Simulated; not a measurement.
**As2H3 (doublet): one geometry, many settings at distance As1–As2 = 2.966 Å**

What do other methods and options give for As2H3 (doublet) at this geometry, and how long do they take?

The runs use an electronic-structure code, Gaussian basis; the settings change from run to run.

34 further runs of the same task are left out: 5 for a known fault of the program, 22 that didn't finish, 7 set aside as unsound or not needed.

### 1 The geometry

The geometry derives from a PBE0/def2-TZVP stationary point (not a proven minimum). One bond is set to the value named and the two fragments are kept rigid. No spin-orbit coupling is included. The filled d shell of As may be among the frozen orbitals whatever the setting's name suggests; the logs give the count.

5 atoms, charge 0, spin multiplicity 2.

Atoms are counted from 1 here; the program's logs count them from 0.

Bond lengths: As1–H3 1.524 Å, As1–H4 1.522 Å, As2–H5 1.528 Å. Angles: H3–As1–H4 92.9°.

### 2 CCSDT(Q) on UHF/STO-3G

Contents of in.yaml:

```yaml
crystal:
  periodic: [false, false, false]
  atoms:
    - {symbol: As, position_ang: [0.052255, 0.036100, 1.470484]}
    - {symbol: As, position_ang: [-0.027993, -0.047898, -1.493240]}
    - {symbol: H, position_ang: [-1.288218, 0.743793, 1.624089]}
    - {symbol: H, position_ang: [-0.571629, -1.343697, 1.623516]}
    - {symbol: H, position_ang: [0.056468, 1.476855, -1.556143]}
basis:
  gaussian: {orbitals: STO-3G}
magnetization: {spin_polarized: true, initial_magnetization: 1}
correlation: {method: ccsdt_q, electrons: outside_noble_gas, diis_vectors: 2}
scf: {lower_state_search: off}
```

On the command line:

```console
> dft run in.yaml --threads 1 --pin off --events-out ev --progress --plain --max-ram 2393MiB
```

Output, cut to the lines that bear on the results:

```text
Functional definition: HF
  name "HF"
  cite "Fock, Z. Phys. 61, 126 (1930) doi:10.1007/BF01340294"
  parent pbe
[...]
479 factors; integrals over basis functions are off by at most 6.1e-8 eV
[...]
mean field -120281.46725559 eV, -4420.2623919361 hartree, gradient 8.5e-7 eV, S^2 1.300844; 0 other end points of the search recorded, 0 dependent functions left out
28 core orbitals not correlated: weight in the atoms' cores, before any rotation towards them, 0.994 or more for the frozen orbitals, at most 0.004 for the correlated occupied ones
reference -120281.46725559 eV, -4420.2623919361 hartree; 7, 6 occupied and 4, 5 virtual orbitals, 479 factors
second order -1.26084352 eV of doubles, -0.00000000 eV of singles
cycle   1  -1.70489397 eV  change   -4.4e-1 eV  update   7.5e-2
[...]
cycle  49  -2.39639632 eV  change   -2.4e-7 eV  update   2.7e-7
perturbative correction -0.00124779 eV, -0.0000458555 hartree
Total energy: -120283.86489970 eV, -4420.3505037320 hartree
Checks for a lower state left out: stability, starts, cluster_reference, orbital_swaps, neighbouring_geometries, increment
```

It took 1.2 s on 1 thread of Arm Neoverse V1, shared host.

From the report: ⟨S²⟩ of the determinant 1.301 (pure doublet: 0.75); correlation -2.3976 eV; T1 0.063; largest double amplitude 0.24. The determinant is far from a pure spin state, so its energy mixes those of several spin states (harmless only where they are near-degenerate, as at dissociation).

### 3 CASSCF(1,9)/cc-pVDZ

in.yaml: that of step 2 with these lines changed.

```diff
@@ -9,5 +9,4 @@
 basis:
-  gaussian: {orbitals: STO-3G}
-magnetization: {spin_polarized: true, initial_magnetization: 1}
-correlation: {method: ccsdt_q, electrons: outside_noble_gas, diis_vectors: 2}
-scf: {lower_state_search: off}
+  gaussian: {orbitals: cc-pVDZ}
+magnetization: {spin_polarized: false, initial_magnetization: 1}
+correlation: {active_space: {window: {electrons: 1, orbitals: 9}, states: [{multiplicity: 2, weights: [0.5, 1, 1, 1]}], root: 3}}
```

Launched as before.

Output:

```text
Functional definition: HF
  name "HF"
  cite "Fock, Z. Phys. 61, 126 (1930) doi:10.1007/BF01340294"
  parent pbe
  exchange = exact_x
  correlation = 0
1382 factors; integrals over basis functions are off by at most 2.5e-7 eV
mean field evaluation 1: about -121635.4276 eV, gradient 9.2e0 eV
mean field evaluation 2: about -121635.4529 eV, gradient 9.3e0 eV
mean field evaluation 4: about -121636.0628 eV, gradient 7.8e-1 eV
mean field evaluation 8: about -121636.0674 eV, gradient 1.3e-3 eV
mean field evaluation 16: about -121635.0848 eV, gradient 7.2e0 eV
mean field evaluation 32: about -121636.0329 eV, gradient 1.8e0 eV
mean field -121636.06743011 eV, -4470.0430301688 hartree, gradient 4.0e-6 eV, S^2 0.750000; 4 other end points of the search recorded, 0 dependent functions left out
reference -121636.06743011 eV, -4470.0430301688 hartree; 35, 34 occupied and 34, 35 virtual orbitals, 1382 factors
state -121635.29099364 eV, -4470.0144966548 hartree
state -121633.23800659 eV, -4469.9390507724 hartree
state -121629.48022644 eV, -4469.8009548988 hartree
state -121628.96779335 eV, -4469.7821233303 hartree
Total energy: -121628.96779335 eV, -4469.7821233303 hartree
```

Run time: 12 s. Hardware: 1 thread of Arm Neoverse V1, shared host.

From the report: 9 determinants; active occupations (of the averaged states) 0.29, 0.29, 0.29, 0.14, 0.00, 0.00, 0.00, 0.00, 0.00.

### 4 HF/6-31G

in.yaml: that of step 3 with these lines changed.

```diff
@@ -9,4 +9,5 @@
 basis:
-  gaussian: {orbitals: cc-pVDZ}
-magnetization: {spin_polarized: false, initial_magnetization: 1}
-correlation: {active_space: {window: {electrons: 1, orbitals: 9}, states: [{multiplicity: 2, weights: [0.5, 1, 1, 1]}], root: 3}}
+  gaussian: {orbitals: 6-31G}
+magnetization: {spin_polarized: true, initial_magnetization: 1}
+hamiltonian: {xc: hf}
+output: {forces: true, orbitals: {seedname: orbitals}}
```

The command is unchanged.

Output, cut to the lines that bear on the results:

```text
Functional definition: HF
  name "HF"
  cite "Fock, Z. Phys. 61, 126 (1930) doi:10.1007/BF01340294"
  parent pbe
[...]
600 factors; integrals over basis functions are off by at most 5.0e-4 eV
[...]
mean field -121618.55296752 eV, -4469.3993855405 hartree, gradient 2.4e-5 eV, S^2 1.244343; 1 other end points of the search recorded, 0 dependent functions left out
[...]
reference -121618.55296752 eV, -4469.3993855405 hartree; 35, 34 occupied and 29, 30 virtual orbitals, 600 factors
Total energy: -121618.55296752 eV, -4469.3993855405 hartree
Atom 0 at     0.052255     0.036100     1.470484 Å, force    -0.035663    -0.020659    -0.415566 eV/Å
Atom 1 at    -0.027993    -0.047898    -1.493240 Å, force    -0.045735    -0.038640     0.524277 eV/Å
Atom 2 at    -1.288218     0.743793     1.624089 Å, force     0.020684     0.007838    -0.075559 eV/Å
Atom 3 at    -0.571629    -1.343697     1.623516 Å, force     0.045211     0.022899    -0.063129 eV/Å
Atom 4 at     0.056468     1.476855    -1.556143 Å, force     0.015502     0.028562     0.029976 eV/Å
Dipole moment:    -0.127425     0.061994    -0.000803 e Å
```

Run time: 3.1 s. Hardware: 1 thread of Arm Neoverse V1, shared host.

From the report: ⟨S²⟩ of the determinant 1.244 (pure doublet: 0.75).

### 5 MP2 on ROHF/STO-3G

in.yaml: that of step 4 with these lines changed.

```diff
@@ -9,5 +9,4 @@
 basis:
-  gaussian: {orbitals: 6-31G}
-magnetization: {spin_polarized: true, initial_magnetization: 1}
-hamiltonian: {xc: hf}
-output: {forces: true, orbitals: {seedname: orbitals}}
+  gaussian: {orbitals: STO-3G}
+magnetization: {spin_polarized: false, initial_magnetization: 1}
+correlation: {method: mp2, electrons: valence}
```

Same command.

Output, cut to the lines that bear on the results:

```text
Functional definition: HF
  name "HF"
  cite "Fock, Z. Phys. 61, 126 (1930) doi:10.1007/BF01340294"
  parent pbe
[...]
392 factors; integrals over basis functions are off by at most 1.8e-5 eV
[...]
mean field -120280.95151087 eV, -4420.2434386672 hartree, gradient 3.2e-6 eV, S^2 0.750000; 2 other end points of the search recorded, 0 dependent functions left out
[...]
unrestricted determinant -120281.46715144 eV, -4420.2623881088 hartree, S^2 1.3008
18 core orbitals not correlated: weight in the atoms' cores, before any rotation towards them, 1.000 or more for the frozen orbitals, at most 0.000 for the correlated occupied ones
reference -120280.95151087 eV, -4420.2434386672 hartree; 17, 16 occupied and 4, 5 virtual orbitals, 392 factors
second order -1.80783487 eV of doubles, -0.01872031 eV of singles
Total energy: -120282.77806604 eV, -4420.3105633319 hartree
```

Run time: 0.87 s. Hardware: 1 thread of Arm Neoverse V1, shared host.

### 6 BCCD(T) on UHF/cc-pVDZ

in.yaml: that of step 5 with these lines changed.

```diff
@@ -9,4 +9,5 @@
 basis:
-  gaussian: {orbitals: STO-3G}
-magnetization: {spin_polarized: false, initial_magnetization: 1}
-correlation: {method: mp2, electrons: valence}
+  gaussian: {orbitals: cc-pVDZ}
+magnetization: {spin_polarized: true, initial_magnetization: 1}
+correlation: {method: bccd_t, electrons: outside_noble_gas}
+scf: {lower_state_search: off}
```

Same command.

Output, cut to the lines that bear on the results:

```text
Functional definition: HF
  name "HF"
  cite "Fock, Z. Phys. 61, 126 (1930) doi:10.1007/BF01340294"
  parent pbe
[...]
788 factors; integrals over basis functions are off by at most 1.3e-3 eV
[...]
mean field -121636.43086528 eV, -4470.0563861648 hartree, gradient 1.8e-6 eV, S^2 1.238874; 0 other end points of the search recorded, 0 dependent functions left out
28 core orbitals not correlated: weight in the atoms' cores, before any rotation towards them, 1.000 or more for the frozen orbitals, at most 0.000 for the correlated occupied ones
reference -121636.43086528 eV, -4470.0563861648 hartree; 7, 6 occupied and 34, 35 virtual orbitals, 788 factors
second order -5.16008340 eV of doubles, -0.00000000 eV of singles
cycle   1  -6.04029074 eV  change   -8.8e-1 eV  update   8.8e-2
[...]
cycle  15  -6.55998764 eV  change    1.3e-5 eV  update   5.9e-6
perturbative correction -0.24093734 eV, -0.0088542838 hartree
Total energy: -121643.23179026 eV, -4470.3063155480 hartree
Checks for a lower state left out: stability, starts, cluster_reference, orbital_swaps, neighbouring_geometries, increment
```

It took 4.1 s on 1 thread of Arm Neoverse V1, shared host.

From the report: ⟨S²⟩ of the determinant 1.239 (pure doublet: 0.75); correlation -6.8009 eV; largest double amplitude 0.15.

### 7 CCSD/def2-mTZVP

in.yaml: that of step 6 with these lines changed.

```diff
@@ -9,5 +9,5 @@
 basis:
-  gaussian: {orbitals: cc-pVDZ}
-magnetization: {spin_polarized: true, initial_magnetization: 1}
-correlation: {method: bccd_t, electrons: outside_noble_gas}
-scf: {lower_state_search: off}
+  gaussian: {orbitals: def2-mTZVP}
+magnetization: {spin_polarized: false, initial_magnetization: 1}
+hamiltonian: {xc: {name: r2SCAN}}
+correlation: {method: ccsd, electrons: outside_noble_gas}
```

The command is unchanged.

Output, cut to the lines that bear on the results:

```text
Functional definition: r2SCAN
  name "r2SCAN"
  cite "Furness, Kaplan, Ning, Perdew & Sun, J. Phys. Chem. Lett. 11, 8208 (2020) doi:10.1021/acs.jpclett.0c02405"
  cite "Furness, Kaplan, Ning, Perdew & Sun, J. Phys. Chem. Lett. 11, 9248 (2020) doi:10.1021/acs.jpclett.0c03077"
  parent r2scan
[...]
857 factors; integrals over basis functions are off by at most 5.2e-4 eV
[...]
mean field -121729.41632225 eV, -4473.4735386807 hartree, gradient 7.5e-6 eV, S^2 0.750000; 1 other end points of the search recorded, 0 dependent functions left out
[...]
28 core orbitals not correlated: weight in the atoms' cores, before any rotation towards them, 1.000 or more for the frozen orbitals, at most 0.000 for the correlated occupied ones
reference -121636.44340143 eV, -4470.0568468598 hartree; 7, 6 occupied and 46, 47 virtual orbitals, 857 factors
second order -5.65825543 eV of doubles, -0.42215151 eV of singles
cycle   1  -6.57218785 eV  change   -5.0e-1 eV  update   8.0e-2
[...]
cycle  13  -6.92248874 eV  change    1.5e-6 eV  update   1.0e-5
Total energy: -121643.36589017 eV, -4470.3112436290 hartree
```

It took 15 s on 1 thread of Arm Neoverse V1, shared host.

From the report: correlation -6.9225 eV; T1 0.024; largest double amplitude 0.15. The orbitals are Kohn-Sham ones, so correlation energy and T1 don't compare with those on Hartree-Fock orbitals.

### 8 HF/cc-pVDZ

in.yaml: that of step 7 with these lines changed.

```diff
@@ -9,5 +9,6 @@
 basis:
-  gaussian: {orbitals: def2-mTZVP}
-magnetization: {spin_polarized: false, initial_magnetization: 1}
-hamiltonian: {xc: {name: r2SCAN}}
-correlation: {method: ccsd, electrons: outside_noble_gas}
+  gaussian: {orbitals: cc-pVDZ}
+magnetization: {spin_polarized: true, initial_magnetization: 1}
+hamiltonian: {xc: hf}
+scf: {lower_state_search: off}
+output: {orbitals: {seedname: orbitals}}
```

The command is unchanged.

Output:

```text
Functional definition: HF
  name "HF"
  cite "Fock, Z. Phys. 61, 126 (1930) doi:10.1007/BF01340294"
  parent pbe
  exchange = exact_x
  correlation = 0
these checks for a lower state are left out or cut short: stability, starts, cluster_reference, orbital_swaps, neighbouring_geometries, increment
788 factors; integrals over basis functions are off by at most 1.3e-3 eV
mean field evaluation 1: about -121635.4605 eV, gradient 7.3e0 eV
mean field evaluation 2: about -121635.4619 eV, gradient 7.3e0 eV
mean field evaluation 4: about -121636.1738 eV, gradient 8.1e-1 eV
mean field evaluation 8: about -121636.1683 eV, gradient 3.5e-1 eV
mean field evaluation 16: about -121636.4309 eV, gradient 1.8e-6 eV
mean field -121636.43086528 eV, -4470.0563861648 hartree, gradient 1.8e-6 eV, S^2 1.238874; 0 other end points of the search recorded, 0 dependent functions left out
reference -121636.43086528 eV, -4470.0563861648 hartree; 35, 34 occupied and 34, 35 virtual orbitals, 788 factors
Total energy: -121636.43086528 eV, -4470.0563861648 hartree
Checks for a lower state left out: stability, starts, cluster_reference, orbital_swaps, neighbouring_geometries, increment
```

Wall time 1.9 s (1 thread of Arm Neoverse V1, shared host).

From the report: ⟨S²⟩ of the determinant 1.239 (pure doublet: 0.75).

### 9 CCSD(T) on ROHF/6-31G

in.yaml: that of step 8 with these lines changed.

```diff
@@ -9,6 +9,5 @@
 basis:
-  gaussian: {orbitals: cc-pVDZ}
-magnetization: {spin_polarized: true, initial_magnetization: 1}
-hamiltonian: {xc: hf}
+  gaussian: {orbitals: 6-31G}
+magnetization: {spin_polarized: false, initial_magnetization: 1}
+correlation: {method: ccsd_t, electrons: outside_noble_gas}
 scf: {lower_state_search: off}
-output: {orbitals: {seedname: orbitals}}
```

Same command.

Output, cut to the lines that bear on the results:

```text
Functional definition: HF
  name "HF"
  cite "Fock, Z. Phys. 61, 126 (1930) doi:10.1007/BF01340294"
  parent pbe
[...]
600 factors; integrals over basis functions are off by at most 5.0e-4 eV
[...]
mean field -121618.21459493 eV, -4469.3869505771 hartree, gradient 2.2e-6 eV, S^2 0.750000; 0 other end points of the search recorded, 0 dependent functions left out
28 core orbitals not correlated: weight in the atoms' cores, before any rotation towards them, 0.999 or more for the frozen orbitals, at most 0.000 for the correlated occupied ones
reference -121618.21459493 eV, -4469.3869505771 hartree; 7, 6 occupied and 29, 30 virtual orbitals, 600 factors
second order -2.96717390 eV of doubles, -0.02681658 eV of singles
cycle   1  -3.60943537 eV  change   -6.1e-1 eV  update   8.4e-2
[...]
cycle  14  -3.99823498 eV  change   -9.7e-7 eV  update   4.9e-6
perturbative correction -0.07903418 eV, -0.0029044525 hartree
Total energy: -121622.29186409 eV, -4469.5367874551 hartree
Checks for a lower state left out: stability, starts, cluster_reference, orbital_swaps, neighbouring_geometries, increment
```

It took 1.8 s on 1 thread of Arm Neoverse V1, shared host.

From the report: correlation -4.0773 eV; T1 0.023; largest double amplitude 0.19.

### 10 MP2 on ROHF/cc-pVDZ

in.yaml: that of step 9 with these lines changed.

```diff
@@ -9,5 +9,5 @@
 basis:
-  gaussian: {orbitals: 6-31G}
+  gaussian: {orbitals: cc-pVDZ}
 magnetization: {spin_polarized: false, initial_magnetization: 1}
-correlation: {method: ccsd_t, electrons: outside_noble_gas}
-scf: {lower_state_search: off}
+correlation: {method: mp2, electrons: outside_noble_gas}
+output: {forces: true}
```

The command is unchanged.

Output, cut to the lines that bear on the results:

```text
Functional definition: HF
  name "HF"
  cite "Fock, Z. Phys. 61, 126 (1930) doi:10.1007/BF01340294"
  parent pbe
[...]
788 factors; integrals over basis functions are off by at most 1.3e-3 eV
[...]
mean field -121636.06731132 eV, -4470.0430258033 hartree, gradient 3.4e-6 eV, S^2 0.750000; 4 other end points of the search recorded, 0 dependent functions left out
[...]
28 core orbitals not correlated: weight in the atoms' cores, before any rotation towards them, 1.000 or more for the frozen orbitals, at most 0.000 for the correlated occupied ones
reference -121636.06731132 eV, -4470.0430258033 hartree; 7, 6 occupied and 34, 35 virtual orbitals, 788 factors
second order -5.65054155 eV of doubles, -0.06530311 eV of singles
[...]
Total energy: -121641.78315598 eV, -4470.2530792201 hartree
Atom 0 at     0.052255     0.036100     1.470484 Å, force     0.134244     0.066915    -1.802125 eV/Å
Atom 1 at    -0.027993    -0.047898    -1.493240 Å, force    -0.044884    -0.027614     1.971550 eV/Å
Atom 2 at    -1.288218     0.743793     1.624089 Å, force    -0.040235    -0.039841    -0.132358 eV/Å
Atom 3 at    -0.571629    -1.343697     1.623516 Å, force    -0.055348    -0.007968    -0.128140 eV/Å
Atom 4 at     0.056468     1.476855    -1.556143 Å, force     0.006222     0.008510     0.091074 eV/Å
Dipole moment:    -0.080123     0.035009    -0.015593 e Å
```

Run time: 9.5 s. Hardware: 1 thread of Arm Neoverse V1, shared host.

### 11 The runs in one table

Where basis and cores are those of an earlier RCCSDT(Q)/cc-pVDZ run (-121643.2915 eV), and the state is the same kind, the miss against it is given.

```tsv
level	correlated	functions	energy (eV)	from RCCSDT(Q) (meV)	time
CCSDT(Q) on UHF/STO-3G	outside noble gas	39	-120283.8649		1.2 s
CASSCF(1,9)/cc-pVDZ (excited root 3 of an average)		69	-121628.9678		12 s
HF/6-31G		64	-121618.5530		3.1 s
MP2 on ROHF/STO-3G	valence	39	-120282.7781		0.87 s
BCCD(T) on UHF/cc-pVDZ	outside noble gas	69	-121643.2318	59.7	4.1 s
CCSD/def2-mTZVP (on r2SCAN orbitals)	outside noble gas	81	-121643.3659		15 s
HF/cc-pVDZ		69	-121636.4309	6860.7	1.9 s
CCSD(T) on ROHF/6-31G	outside noble gas	64	-121622.2919		1.8 s
MP2 on ROHF/cc-pVDZ	outside noble gas	69	-121641.7832	1508.4	9.5 s
```

### 12 Outcome

| quantity | value |
| --- | --- |
| runs | 9 |
| quickest | MP2 on ROHF/STO-3G, 0.87 s |
| slowest | CCSD/def2-mTZVP (on r2SCAN orbitals), 15 s |

Total energies in different bases, with other cores or another treatment of relativity can't be set against each other. CCSD/def2-mTZVP (on r2SCAN orbitals) took 17 times as long as MP2 on ROHF/STO-3G; the jobs differ in more than the method. Among the correlated runs with a miss given, it spans +60 to +1508 meV. Hartree-Fock, CASSCF and CASCI lack dynamic correlation by design.
